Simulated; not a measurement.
# H2Br (doublet): PBE, r2SCAN, PBE0 over a scan of the distance Br1–H2 along a hydrogen transfer, cc-pVDZ, part 2 of 3

Gaussian basis; cc-pVDZ, all electrons in the functionals. Earlier steps stand in the parts before.

## 13. r2SCAN, 1.512 Å

in.yaml

```yaml
crystal:
  periodic: [false, false, false]
  atoms:
    - {symbol: Br, position_ang: [0.000000, 0.000000, -1.438333]}
    - {symbol: H, position_ang: [0.000000, 0.000000, 0.073667]}
    - {symbol: H, position_ang: [0.000000, 0.000000, 1.364667]}
basis:
  gaussian: {orbitals: cc-pVDZ}
magnetization: {spin_polarized: true, initial_magnetization: 1}
hamiltonian: {xc: {name: r2SCAN}}
```

Started as:

```console
$ dft run in.yaml --threads 1 --pin off --events-out ev --progress --plain --max-ram 4096MiB --backend cpu
```

Output (excerpt; [...] marks lines left out):

```text
Functional definition: r2SCAN
  name "r2SCAN"
  cite "Furness, Kaplan, Ning, Perdew & Sun, J. Phys. Chem. Lett. 11, 8208 (2020) doi:10.1021/acs.jpclett.0c02405"
  cite "Furness, Kaplan, Ning, Perdew & Sun, J. Phys. Chem. Lett. 11, 9248 (2020) doi:10.1021/acs.jpclett.0c03077"
  parent r2scan
[...]
405 factors; integrals over basis functions are off by at most 1.2e-3 eV
[...]
mean field -70075.21193846 eV, -2575.2165400537 hartree, gradient 7.4e-5 eV, S^2 0.755633; 0 other end points of the search recorded, 0 dependent functions left out
reference -70075.21194571 eV, -2575.2165403201 hartree; 19, 18 occupied and 18, 19 virtual orbitals, 405 factors
Total energy: -70075.21194571 eV, -2575.2165403201 hartree
```

Run time: 1.3 s. Hardware: 1 thread of AMD EPYC 7R13, shared host.

From the report: ⟨S²⟩ of the determinant 0.756 (pure doublet: 0.75).

From 1.421 Å: -0.062 eV.

## 14. r2SCAN, 1.603 Å

in.yaml

```yaml
crystal:
  periodic: [false, false, false]
  atoms:
    - {symbol: Br, position_ang: [0.000000, 0.000000, -1.468667]}
    - {symbol: H, position_ang: [0.000000, 0.000000, 0.134333]}
    - {symbol: H, position_ang: [0.000000, 0.000000, 1.334333]}
basis:
  gaussian: {orbitals: cc-pVDZ}
magnetization: {spin_polarized: true, initial_magnetization: 1}
hamiltonian: {xc: {name: r2SCAN}}
```

Launched as before.

Output (excerpt; [...] marks lines left out):

```text
Functional definition: r2SCAN
  name "r2SCAN"
  cite "Furness, Kaplan, Ning, Perdew & Sun, J. Phys. Chem. Lett. 11, 8208 (2020) doi:10.1021/acs.jpclett.0c02405"
  cite "Furness, Kaplan, Ning, Perdew & Sun, J. Phys. Chem. Lett. 11, 9248 (2020) doi:10.1021/acs.jpclett.0c03077"
  parent r2scan
[...]
405 factors; integrals over basis functions are off by at most 1.1e-3 eV
[...]
mean field -70075.21053287 eV, -2575.2164883995 hartree, gradient 2.1e-5 eV, S^2 0.759680; 0 other end points of the search recorded, 0 dependent functions left out
reference -70075.21054001 eV, -2575.2164886615 hartree; 19, 18 occupied and 18, 19 virtual orbitals, 405 factors
Total energy: -70075.21054001 eV, -2575.2164886615 hartree
```

Run time: 1.6 s. Hardware: 1 thread of AMD EPYC 7R13, shared host.

From the report: ⟨S²⟩ of the determinant 0.760 (pure doublet: 0.75).

From 1.421 Å: -0.061 eV.

## 15. r2SCAN, 1.694 Å

in.yaml

```yaml
crystal:
  periodic: [false, false, false]
  atoms:
    - {symbol: Br, position_ang: [0.000000, 0.000000, -1.499000]}
    - {symbol: H, position_ang: [0.000000, 0.000000, 0.195000]}
    - {symbol: H, position_ang: [0.000000, 0.000000, 1.304000]}
basis:
  gaussian: {orbitals: cc-pVDZ}
magnetization: {spin_polarized: true, initial_magnetization: 1}
hamiltonian: {xc: {name: r2SCAN}}
output: {forces: true}
```

Launched as before.

Output:

```text
Functional definition: r2SCAN
  name "r2SCAN"
  cite "Furness, Kaplan, Ning, Perdew & Sun, J. Phys. Chem. Lett. 11, 8208 (2020) doi:10.1021/acs.jpclett.0c02405"
  cite "Furness, Kaplan, Ning, Perdew & Sun, J. Phys. Chem. Lett. 11, 9248 (2020) doi:10.1021/acs.jpclett.0c03077"
  parent r2scan
  parameter k0 = 0.174
  parameter k1 = 0.065
  parameter a1 = 4.9479
  exchange = r2scan_x(k0 = k0, k1 = k1, a1 = a1)
  correlation = r2scan_c
403 factors; integrals over basis functions are off by at most 1.8e-3 eV
mean field evaluation 1: about -70075.0412 eV, gradient 3.6e0 eV
mean field evaluation 2: about -70075.1895 eV, gradient 2.0e0 eV
mean field evaluation 4: about -70075.2259 eV, gradient 3.1e-1 eV
mean field evaluation 8: about -70075.2251 eV, gradient 6.8e-3 eV
mean field evaluation 16: about -70073.5367 eV, gradient 8.6e-1 eV
mean field -70075.22515037 eV, -2575.2170255824 hartree, gradient 3.2e-5 eV, S^2 0.763409; 3 other end points of the search recorded, 0 dependent functions left out
the calculation of the forces begins
reference -70075.22515734 eV, -2575.2170258386 hartree; 19, 18 occupied and 18, 19 virtual orbitals, 403 factors
Total energy: -70075.22515734 eV, -2575.2170258386 hartree
Atom 0 at     0.000000     0.000000    -1.499000 Å, force    -0.000000     0.000000     0.988122 eV/Å
Atom 1 at     0.000000     0.000000     0.195000 Å, force     0.000000    -0.000000     0.464547 eV/Å
Atom 2 at     0.000000     0.000000     1.304000 Å, force    -0.000000     0.000000    -1.452669 eV/Å
Dipole moment:     0.000000     0.000000     0.324807 e Å
```

Wall time 3.6 s (1 thread of AMD EPYC 7R13, shared host).

From the report: ⟨S²⟩ of the determinant 0.763 (pure doublet: 0.75).

From 1.421 Å: -0.075 eV.

## 16. r2SCAN, 1.785 Å

in.yaml

```yaml
crystal:
  periodic: [false, false, false]
  atoms:
    - {symbol: Br, position_ang: [0.000000, 0.000000, -1.529333]}
    - {symbol: H, position_ang: [0.000000, 0.000000, 0.255667]}
    - {symbol: H, position_ang: [0.000000, 0.000000, 1.273667]}
basis:
  gaussian: {orbitals: cc-pVDZ}
magnetization: {spin_polarized: true, initial_magnetization: 1}
hamiltonian: {xc: {name: r2SCAN}}
output: {forces: true}
```

Launched as before.

Output:

```text
Functional definition: r2SCAN
  name "r2SCAN"
  cite "Furness, Kaplan, Ning, Perdew & Sun, J. Phys. Chem. Lett. 11, 8208 (2020) doi:10.1021/acs.jpclett.0c02405"
  cite "Furness, Kaplan, Ning, Perdew & Sun, J. Phys. Chem. Lett. 11, 9248 (2020) doi:10.1021/acs.jpclett.0c03077"
  parent r2scan
  parameter k0 = 0.174
  parameter k1 = 0.065
  parameter a1 = 4.9479
  exchange = r2scan_x(k0 = k0, k1 = k1, a1 = a1)
  correlation = r2scan_c
403 factors; integrals over basis functions are off by at most 1.9e-3 eV
mean field evaluation 1: about -70075.1576 eV, gradient 3.4e0 eV
mean field evaluation 2: about -70075.2785 eV, gradient 1.6e0 eV
mean field evaluation 4: about -70075.3051 eV, gradient 4.2e-1 eV
mean field evaluation 8: about -70075.3042 eV, gradient 7.5e-3 eV
mean field evaluation 16: about -70073.4737 eV, gradient 8.2e0 eV
mean field -70075.30416047 eV, -2575.2199291501 hartree, gradient 4.5e-5 eV, S^2 0.763342; 4 other end points of the search recorded, 0 dependent functions left out
the calculation of the forces begins
reference -70075.30416728 eV, -2575.2199294005 hartree; 19, 18 occupied and 18, 19 virtual orbitals, 403 factors
Total energy: -70075.30416728 eV, -2575.2199294005 hartree
Atom 0 at     0.000000     0.000000    -1.529333 Å, force    -0.000000     0.000000     0.671963 eV/Å
Atom 1 at     0.000000     0.000000     0.255667 Å, force     0.000000    -0.000000     1.265691 eV/Å
Atom 2 at     0.000000     0.000000     1.273667 Å, force    -0.000000    -0.000000    -1.937654 eV/Å
Dipole moment:     0.000000     0.000000     0.299732 e Å
```

It took 4.1 s on 1 thread of AMD EPYC 7R13, shared host.

From the report: ⟨S²⟩ of the determinant 0.763 (pure doublet: 0.75).

From 1.421 Å: -0.154 eV.

## 17. r2SCAN, 1.876 Å

in.yaml

```yaml
crystal:
  periodic: [false, false, false]
  atoms:
    - {symbol: Br, position_ang: [0.000000, 0.000000, -1.559667]}
    - {symbol: H, position_ang: [0.000000, 0.000000, 0.316333]}
    - {symbol: H, position_ang: [0.000000, 0.000000, 1.243333]}
basis:
  gaussian: {orbitals: cc-pVDZ}
magnetization: {spin_polarized: true, initial_magnetization: 1}
hamiltonian: {xc: {name: r2SCAN}}
```

The command is unchanged.

Output (excerpt; [...] marks lines left out):

```text
Functional definition: r2SCAN
  name "r2SCAN"
  cite "Furness, Kaplan, Ning, Perdew & Sun, J. Phys. Chem. Lett. 11, 8208 (2020) doi:10.1021/acs.jpclett.0c02405"
  cite "Furness, Kaplan, Ning, Perdew & Sun, J. Phys. Chem. Lett. 11, 9248 (2020) doi:10.1021/acs.jpclett.0c03077"
  parent r2scan
[...]
401 factors; integrals over basis functions are off by at most 1.9e-3 eV
[...]
mean field -70075.44272340 eV, -2575.2250212438 hartree, gradient 1.9e-5 eV, S^2 0.759782; 4 other end points of the search recorded, 0 dependent functions left out
reference -70075.44273012 eV, -2575.2250214908 hartree; 19, 18 occupied and 18, 19 virtual orbitals, 401 factors
Total energy: -70075.44273012 eV, -2575.2250214908 hartree
```

Run time: 3.1 s. Hardware: 1 thread of AMD EPYC 7R13, shared host.

From the report: ⟨S²⟩ of the determinant 0.760 (pure doublet: 0.75).

From 1.421 Å: -0.293 eV.

## 18. r2SCAN, 1.967 Å

in.yaml

```yaml
crystal:
  periodic: [false, false, false]
  atoms:
    - {symbol: Br, position_ang: [0.000000, 0.000000, -1.590000]}
    - {symbol: H, position_ang: [0.000000, 0.000000, 0.377000]}
    - {symbol: H, position_ang: [0.000000, 0.000000, 1.213000]}
basis:
  gaussian: {orbitals: cc-pVDZ}
magnetization: {spin_polarized: true, initial_magnetization: 1}
hamiltonian: {xc: {name: r2SCAN}}
output: {forces: true}
```

Launched as before.

Output:

```text
Functional definition: r2SCAN
  name "r2SCAN"
  cite "Furness, Kaplan, Ning, Perdew & Sun, J. Phys. Chem. Lett. 11, 8208 (2020) doi:10.1021/acs.jpclett.0c02405"
  cite "Furness, Kaplan, Ning, Perdew & Sun, J. Phys. Chem. Lett. 11, 9248 (2020) doi:10.1021/acs.jpclett.0c03077"
  parent r2scan
  parameter k0 = 0.174
  parameter k1 = 0.065
  parameter a1 = 4.9479
  exchange = r2scan_x(k0 = k0, k1 = k1, a1 = a1)
  correlation = r2scan_c
401 factors; integrals over basis functions are off by at most 1.7e-3 eV
mean field evaluation 1: about -70075.3942 eV, gradient 4.3e0 eV
mean field evaluation 2: about -70075.5009 eV, gradient 2.7e0 eV
mean field evaluation 4: about -70075.5750 eV, gradient 2.1e-1 eV
mean field evaluation 8: about -70075.5735 eV, gradient 3.7e-3 eV
mean field evaluation 16: about -70074.9367 eV, gradient 2.5e-1 eV
mean field -70075.57352151 eV, -2575.2298279857 hartree, gradient 2.5e-5 eV, S^2 0.756196; 4 other end points of the search recorded, 0 dependent functions left out
the calculation of the forces begins
reference -70075.57352821 eV, -2575.2298282319 hartree; 19, 18 occupied and 18, 19 virtual orbitals, 401 factors
Total energy: -70075.57352821 eV, -2575.2298282319 hartree
Atom 0 at     0.000000     0.000000    -1.590000 Å, force     0.000000     0.000000    -0.005377 eV/Å
Atom 1 at     0.000000     0.000000     0.377000 Å, force    -0.000000    -0.000000     1.016218 eV/Å
Atom 2 at     0.000000     0.000000     1.213000 Å, force    -0.000000    -0.000000    -1.010841 eV/Å
Dipole moment:    -0.000000     0.000000     0.217131 e Å
```

Wall time 2.9 s (1 thread of AMD EPYC 7R13, shared host).

From the report: ⟨S²⟩ of the determinant 0.756 (pure doublet: 0.75).

From 1.421 Å: -0.424 eV.

## 19. r2SCAN, 2.058 Å

in.yaml

```yaml
crystal:
  periodic: [false, false, false]
  atoms:
    - {symbol: Br, position_ang: [0.000000, 0.000000, -1.620333]}
    - {symbol: H, position_ang: [0.000000, 0.000000, 0.437667]}
    - {symbol: H, position_ang: [0.000000, 0.000000, 1.182667]}
basis:
  gaussian: {orbitals: cc-pVDZ}
magnetization: {spin_polarized: true, initial_magnetization: 1}
hamiltonian: {xc: {name: r2SCAN}}
```

The command is unchanged.

Output (excerpt; [...] marks lines left out):

```text
Functional definition: r2SCAN
  name "r2SCAN"
  cite "Furness, Kaplan, Ning, Perdew & Sun, J. Phys. Chem. Lett. 11, 8208 (2020) doi:10.1021/acs.jpclett.0c02405"
  cite "Furness, Kaplan, Ning, Perdew & Sun, J. Phys. Chem. Lett. 11, 9248 (2020) doi:10.1021/acs.jpclett.0c03077"
  parent r2scan
[...]
401 factors; integrals over basis functions are off by at most 1.4e-3 eV
[...]
mean field -70075.58288655 eV, -2575.2301721448 hartree, gradient 9.9e-6 eV, S^2 0.754020; 4 other end points of the search recorded, 0 dependent functions left out
reference -70075.58289323 eV, -2575.2301723900 hartree; 19, 18 occupied and 18, 19 virtual orbitals, 401 factors
Total energy: -70075.58289323 eV, -2575.2301723900 hartree
```

Run time: 3.9 s. Hardware: 1 thread of AMD EPYC 7R13, shared host.

From the report: ⟨S²⟩ of the determinant 0.754 (pure doublet: 0.75).

From 1.421 Å: -0.433 eV.

## 20. PBE0, 1.321 Å

in.yaml

```yaml
crystal:
  periodic: [false, false, false]
  atoms:
    - {symbol: Br, position_ang: [0.000000, 0.000000, -1.374667]}
    - {symbol: H, position_ang: [0.000000, 0.000000, -0.053667]}
    - {symbol: H, position_ang: [0.000000, 0.000000, 1.428333]}
basis:
  gaussian: {orbitals: cc-pVDZ}
magnetization: {spin_polarized: true, initial_magnetization: 1}
hamiltonian: {xc: {name: PBE0}}
output: {orbitals: {seedname: orbitals}}
```

Same command.

Output (excerpt; [...] marks lines left out):

```text
Functional definition: PBE0
  name "PBE0"
  cite "Adamo & Barone, J. Chem. Phys. 110, 6158 (1999) doi:10.1063/1.478522"
  cite "Perdew, Burke & Ernzerhof, Phys. Rev. Lett. 77, 3865 (1996) doi:10.1103/PhysRevLett.77.3865"
  parent pbe
[...]
405 factors; integrals over basis functions are off by at most 2.3e-3 eV
[...]
mean field -70067.14156992 eV, -2574.9199594803 hartree, gradient 6.9e-6 eV, S^2 0.751361; 0 other end points of the search recorded, 0 dependent functions left out
reference -70067.14158763 eV, -2574.9199601310 hartree; 19, 18 occupied and 18, 19 virtual orbitals, 405 factors
Total energy: -70067.14158763 eV, -2574.9199601310 hartree
```

Wall time 1.1 s (1 thread of AMD EPYC 7R13, shared host).

From the report: ⟨S²⟩ of the determinant 0.751 (pure doublet: 0.75).

## 21. PBE0, 1.421 Å

in.yaml

```yaml
crystal:
  periodic: [false, false, false]
  atoms:
    - {symbol: Br, position_ang: [0.000000, 0.000000, -1.407867]}
    - {symbol: H, position_ang: [0.000000, 0.000000, 0.012733]}
    - {symbol: H, position_ang: [0.000000, 0.000000, 1.395133]}
basis:
  gaussian: {orbitals: cc-pVDZ}
magnetization: {spin_polarized: true, initial_magnetization: 1}
hamiltonian: {xc: {name: PBE0}}
output: {orbitals: {seedname: orbitals}}
```

Same command.

Output (excerpt; [...] marks lines left out):

```text
Functional definition: PBE0
  name "PBE0"
  cite "Adamo & Barone, J. Chem. Phys. 110, 6158 (1999) doi:10.1063/1.478522"
  cite "Perdew, Burke & Ernzerhof, Phys. Rev. Lett. 77, 3865 (1996) doi:10.1103/PhysRevLett.77.3865"
  parent pbe
[...]
407 factors; integrals over basis functions are off by at most 1.7e-3 eV
[...]
mean field -70067.38043011 eV, -2574.9287374302 hartree, gradient 1.3e-5 eV, S^2 0.753182; 0 other end points of the search recorded, 0 dependent functions left out
reference -70067.38044744 eV, -2574.9287380673 hartree; 19, 18 occupied and 18, 19 virtual orbitals, 407 factors
Total energy: -70067.38044744 eV, -2574.9287380673 hartree
```

It took 1.9 s on 1 thread of AMD EPYC 7R13, shared host.

From the report: ⟨S²⟩ of the determinant 0.753 (pure doublet: 0.75).

## 22. PBE0, 1.512 Å

in.yaml

```yaml
crystal:
  periodic: [false, false, false]
  atoms:
    - {symbol: Br, position_ang: [0.000000, 0.000000, -1.438333]}
    - {symbol: H, position_ang: [0.000000, 0.000000, 0.073667]}
    - {symbol: H, position_ang: [0.000000, 0.000000, 1.364667]}
basis:
  gaussian: {orbitals: cc-pVDZ}
magnetization: {spin_polarized: true, initial_magnetization: 1}
hamiltonian: {xc: {name: PBE0}}
output: {orbitals: {seedname: orbitals}}
```

Launched as before.

Output (excerpt; [...] marks lines left out):

```text
Functional definition: PBE0
  name "PBE0"
  cite "Adamo & Barone, J. Chem. Phys. 110, 6158 (1999) doi:10.1063/1.478522"
  cite "Perdew, Burke & Ernzerhof, Phys. Rev. Lett. 77, 3865 (1996) doi:10.1103/PhysRevLett.77.3865"
  parent pbe
[...]
405 factors; integrals over basis functions are off by at most 1.2e-3 eV
[...]
mean field -70067.41671371 eV, -2574.9300708281 hartree, gradient 2.5e-5 eV, S^2 0.756597; 0 other end points of the search recorded, 0 dependent functions left out
reference -70067.41673059 eV, -2574.9300714483 hartree; 19, 18 occupied and 18, 19 virtual orbitals, 405 factors
Total energy: -70067.41673059 eV, -2574.9300714483 hartree
```

It took 1.1 s on 1 thread of AMD EPYC 7R13, shared host.

From the report: ⟨S²⟩ of the determinant 0.757 (pure doublet: 0.75).

From 1.421 Å: -0.036 eV.

[end of part 2 of 3]
